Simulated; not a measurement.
# CH₃Te− (SMILES [CH2-][TeH]): one structure at several levels

A test off equilibrium: a structure displaced at random from a GFN2-xTB minimum is computed at several levels, and each is set against CCSD(T).

Method: single points in def2-TZVPPD; program: unnamed code, Gaussian basis.

Correlated methods freeze the cores. Filled d shells of the heavier atoms are correlated. Core potentials replace the inner electrons past krypton, and spin-orbit coupling is left out.

## Step 1: Starting geometry

SMILES `[CH2-][TeH]`, 5 atoms, charge -1, spin multiplicity 1.

Atoms are counted from 1 here; the program's logs count them from 0.

Bond lengths: C1–Te2 1.985 Å, C1–H3 1.123 Å, C1–H4 1.081 Å. Angles: Te2–C1–H3 118.0°, Te2–C1–H4 120.8°, H3–C1–H4 111.0°.

Coordinates:

```
C    -0.1583   -0.8823    0.1894
Te    1.1502    0.6099    0.2318
H    -1.0084   -0.8597    0.9228
H    -0.4675   -1.3211   -0.7494
H     0.5048    2.5185   -0.5541
```

## Step 2: CCSD(T)/def2-TZVPPD

run/in.yaml

```yaml
crystal:
  periodic: [false, false, false]
  atoms:
    - {symbol: C, position_ang: [-0.158300, -0.882300, 0.189400]}
    - {symbol: Te, position_ang: [1.150200, 0.609900, 0.231800]}
    - {symbol: H, position_ang: [-1.008400, -0.859700, 0.922800]}
    - {symbol: H, position_ang: [-0.467500, -1.321100, -0.749400]}
    - {symbol: H, position_ang: [0.504800, 2.518500, -0.554100]}
basis:
  gaussian: {orbitals: "def2-TZVPPD.json"}
total_charge: -1
correlation: {method: ccsd_t}
output: {forces: true}
```

The basis file named in the input lies beside it (Basis Set Exchange, JSON).

The command line of these runs was not kept.

The log of the run (excerpt; [...] marks lines left out):

```text
Functional definition: HF
  name "HF"
  cite "Fock, Z. Phys. 61, 126 (1930) doi:10.1007/BF01340294"
  parent pbe
[...]
1024 factors; integrals over basis functions are off by at most 7.7e-4 eV
[...]
mean field -8341.22963014 eV, -306.5345350190 hartree, gradient 3.8e-6 eV, S^2 0.000000; 2 other end points of the search recorded, 0 dependent functions left out; unrestricted orbitals would lower it
5 core orbitals not correlated: weight in the atoms' cores, before any rotation towards them, 1.000 or more for the frozen orbitals, at most 0.000 for the correlated occupied ones
reference -8341.22963014 eV, -306.5345350190 hartree; 12, 12 occupied and 130, 130 virtual orbitals, 1024 factors
second order -18.38892001 eV of doubles, -0.00000000 eV of singles
cycle   1  -17.53552275 eV  change    8.5e-1 eV  update   1.2e-1
[...]
cycle  13  -18.14294180 eV  change   -2.5e-6 eV  update   4.7e-6
perturbative correction -0.68110091 eV, -0.0250299967 hartree
[...]
Total energy: -8360.05367284 eV, -307.2263058291 hartree
Atom 0 at    -0.158300    -0.882300     0.189400 Å, force    -1.375184    -0.477303     0.926491 eV/Å
Atom 1 at     1.150200     0.609900     0.231800 Å, force     0.151453     1.516239    -0.480925 eV/Å
Atom 2 at    -1.008400    -0.859700     0.922800 Å, force     0.792870     0.061874    -0.556483 eV/Å
Atom 3 at    -0.467500    -1.321100    -0.749400 Å, force     0.123268    -0.035415    -0.335463 eV/Å
Atom 4 at     0.504800     2.518500    -0.554100 Å, force     0.307593    -1.065396     0.446380 eV/Å
Dipole moment:     0.252008    -0.147981     0.132587 e Å
```

Wall time 63 s (4 threads, shared host); peak memory 1.9 GiB.

## Step 3: PBE0-D4/def2-TZVPPD

run/in.yaml: that of step 2 with these lines changed.

```diff
@@ -11,3 +11,3 @@
 total_charge: -1
-correlation: {method: ccsd_t}
-output: {forces: true}
+hamiltonian: {xc: pbe0, dispersion: d4}
+output: {forces: true, orbitals: {seedname: orbitals}}
```

The log in run was not kept; the run's report gives a total energy of -8377.178782 eV.

It took 1 s on 4 threads, shared host; peak memory 0.25 GiB.

## Step 4: wB97M-V/def2-TZVPPD

run/in.yaml: that of step 3 with these lines changed.

```diff
@@ -11,3 +11,3 @@
 total_charge: -1
-hamiltonian: {xc: pbe0, dispersion: d4}
-output: {forces: true, orbitals: {seedname: orbitals}}
+hamiltonian: {xc: {name: wB97M-V}}
+output: {forces: true}
```

The log of the run (excerpt; [...] marks lines left out):

```text
Functional definition: wB97M-V
  name "wB97M-V"
  cite "Mardirossian & Head-Gordon, J. Chem. Phys. 144, 214110 (2016) doi:10.1063/1.4952647"
  cite "Becke, J. Chem. Phys. 107, 8554 (1997) doi:10.1063/1.475007"
  cite "Vydrov & Van Voorhis, J. Chem. Phys. 133, 244103 (2010) doi:10.1063/1.3521275"
  # Of w^i u^j: cxij and so on, Table III.
[...]
  gx(w, u) = 1 - cx + cx01*u + cx10*w
  gss(w, u) = css00 + css04*u^4 + css10*w + css20*w^2 + css43*w^4*u^3
  gos(w, u) = cos00 + cos10*w + (cos20 + cos21*u)*w^2 + (cos60 + cos61*u)*w^6
[...]
      + integral(e_c_pw_mod_opposite_spin*gos(b97_w_opposite, b97_u_opposite)) + vv10(b, c)
825 factors; their error is unknown
238 factors; integrals over basis functions are off by at most 5.1e-5 eV
[...]
mean field -8376.51567866 eV, -307.8312733845 hartree, gradient 5.4e-5 eV, S^2 0.000000; 0 other end points of the search recorded, 0 dependent functions left out
[...]
reference -8376.51576291 eV, -307.8312764805 hartree; 17, 17 occupied and 130, 130 virtual orbitals, 825 factors
Total energy: -8376.51576291 eV, -307.8312764805 hartree
Atom 0 at    -0.158300    -0.882300     0.189400 Å, force    -1.244672    -0.225140     0.902874 eV/Å
Atom 1 at     1.150200     0.609900     0.231800 Å, force    -0.126772     1.458076    -0.564550 eV/Å
Atom 2 at    -1.008400    -0.859700     0.922800 Å, force     0.866328     0.076550    -0.619100 eV/Å
Atom 3 at    -0.467500    -1.321100    -0.749400 Å, force     0.153861     0.017532    -0.257758 eV/Å
Atom 4 at     0.504800     2.518500    -0.554100 Å, force     0.351254    -1.327018     0.538535 eV/Å
Dipole moment:     0.302046    -0.140521     0.148744 e Å
```

Run time: 3.6 s. Hardware: 4 threads, shared host; peak memory 0.33 GiB.

## Step 5: r2SCAN-D4/def2-TZVPPD

run/in.yaml: that of step 4 with these lines changed.

```diff
@@ -11,3 +11,3 @@
 total_charge: -1
-hamiltonian: {xc: {name: wB97M-V}}
+hamiltonian: {xc: r2scan, dispersion: d4}
 output: {forces: true}
```

The log in run was not kept; the run's report gives a total energy of -8380.438734 eV.

Run time: 1.5 s. Hardware: 4 threads, shared host; peak memory 0.17 GiB.

## Step 6: PBE-D4/def2-TZVPPD

run/in.yaml: that of step 5 with these lines changed.

```diff
@@ -11,3 +11,3 @@
 total_charge: -1
-hamiltonian: {xc: r2scan, dispersion: d4}
+hamiltonian: {xc: pbe, dispersion: d4}
 output: {forces: true}
```

The log in run was not kept; the run's report gives a total energy of -8376.791020 eV.

Wall time 0.8 s (4 threads, shared host); peak memory 0.15 GiB.

## Step 7: SPW92/def2-TZVPPD

run/in.yaml: that of step 6 with these lines changed.

```diff
@@ -11,3 +11,3 @@
 total_charge: -1
-hamiltonian: {xc: pbe, dispersion: d4}
+hamiltonian: {xc: lda}
 output: {forces: true}
```

The log in run was not kept; the run's report gives a total energy of -8357.344137 eV.

It took 0.55 s on 4 threads, shared host; peak memory 0.14 GiB.

## Step 8: r2SCAN0-D4/def2-TZVPPD

run/in.yaml: that of step 7 with these lines changed.

```diff
@@ -11,3 +11,3 @@
 total_charge: -1
-hamiltonian: {xc: lda}
+hamiltonian: {xc: {name: r2SCAN0}, dispersion: d4}
 output: {forces: true}
```

The log of the run (excerpt; [...] marks lines left out):

```text
Functional definition: r2SCAN0
  name "r2SCAN0"
  cite "Bursch, Neugebauer, Ehlert & Grimme, J. Chem. Phys. 156, 134105 (2022) doi:10.1063/5.0086040"
  cite "Furness, Kaplan, Ning, Perdew & Sun, J. Phys. Chem. Lett. 11, 8208 (2020) doi:10.1021/acs.jpclett.0c02405"
  cite "Furness, Kaplan, Ning, Perdew & Sun, J. Phys. Chem. Lett. 11, 9248 (2020) doi:10.1021/acs.jpclett.0c03077"
  parent r2scan
[...]
828 factors; their error is unknown
[...]
mean field -8379.36503269 eV, -307.9359852136 hartree, gradient 3.3e-5 eV, S^2 0.000000; 0 other end points of the search recorded, 0 dependent functions left out
[...]
reference -8379.36505344 eV, -307.9359859763 hartree; 17, 17 occupied and 130, 130 virtual orbitals, 828 factors
Total energy: -8379.39489782 eV, -307.9370827371 hartree
Atom 0 at    -0.158300    -0.882300     0.189400 Å, force    -1.305538    -0.278137     0.915756 eV/Å
Atom 1 at     1.150200     0.609900     0.231800 Å, force    -0.140412     1.394435    -0.554782 eV/Å
Atom 2 at    -1.008400    -0.859700     0.922800 Å, force     0.925128     0.078401    -0.675432 eV/Å
Atom 3 at    -0.467500    -1.321100    -0.749400 Å, force     0.173837     0.052078    -0.200129 eV/Å
Atom 4 at     0.504800     2.518500    -0.554100 Å, force     0.346985    -1.246777     0.514587 eV/Å
Dipole moment:     0.266577    -0.156594     0.141030 e Å
```

Wall time 1.7 s (4 threads, shared host); peak memory 0.26 GiB.

## Step 9: Comparison

```csv
method,RMS force component (eV/Å),RMS error against CCSD(T) (eV/Å),angle to CCSD(T) forces (°)
CCSD(T),0.732,reference,reference
PBE0-D4,0.711,0.090,7.0
wB97M-V,0.743,0.133,10.3
r2SCAN-D4,0.709,0.028,1.3
PBE-D4,0.693,0.119,9.1
SPW92,0.631,0.188,13.4
r2SCAN0-D4,0.740,0.129,10.0
```

What each level took, beside its miss in the forces (shared host):

```csv
method,time,RMS force error (eV/Å)
CCSD(T),63 s,0
PBE0-D4,1 s,0.090
wB97M-V,3.6 s,0.133
r2SCAN-D4,1.5 s,0.028
PBE-D4,0.8 s,0.119
SPW92,0.55 s,0.188
r2SCAN0-D4,1.7 s,0.129
```

## Step 10: Results

| quantity | value |
| --- | --- |
| RMS force component | 0.631 to 0.743 eV/Å over the methods |
| RMS force error | PBE0-D4 0.090, wB97M-V 0.133, r2SCAN-D4 0.028, PBE-D4 0.119, SPW92 0.188, r2SCAN0-D4 0.129 eV/Å |
| HOMO and LUMO, PBE0-D4 | -0.39 and 3.24 eV |
| T1 diagnostic | 0.017 |

**Reading.** For forces r2SCAN-D4 does best and SPW92 worst. Frozen-core CCSD(T) forces in triple zeta carry basis errors of their own, and this is one geometry, so small gaps rank nothing. The restricted Hartree–Fock reference is unstable towards an unrestricted one at one or more of these structures.
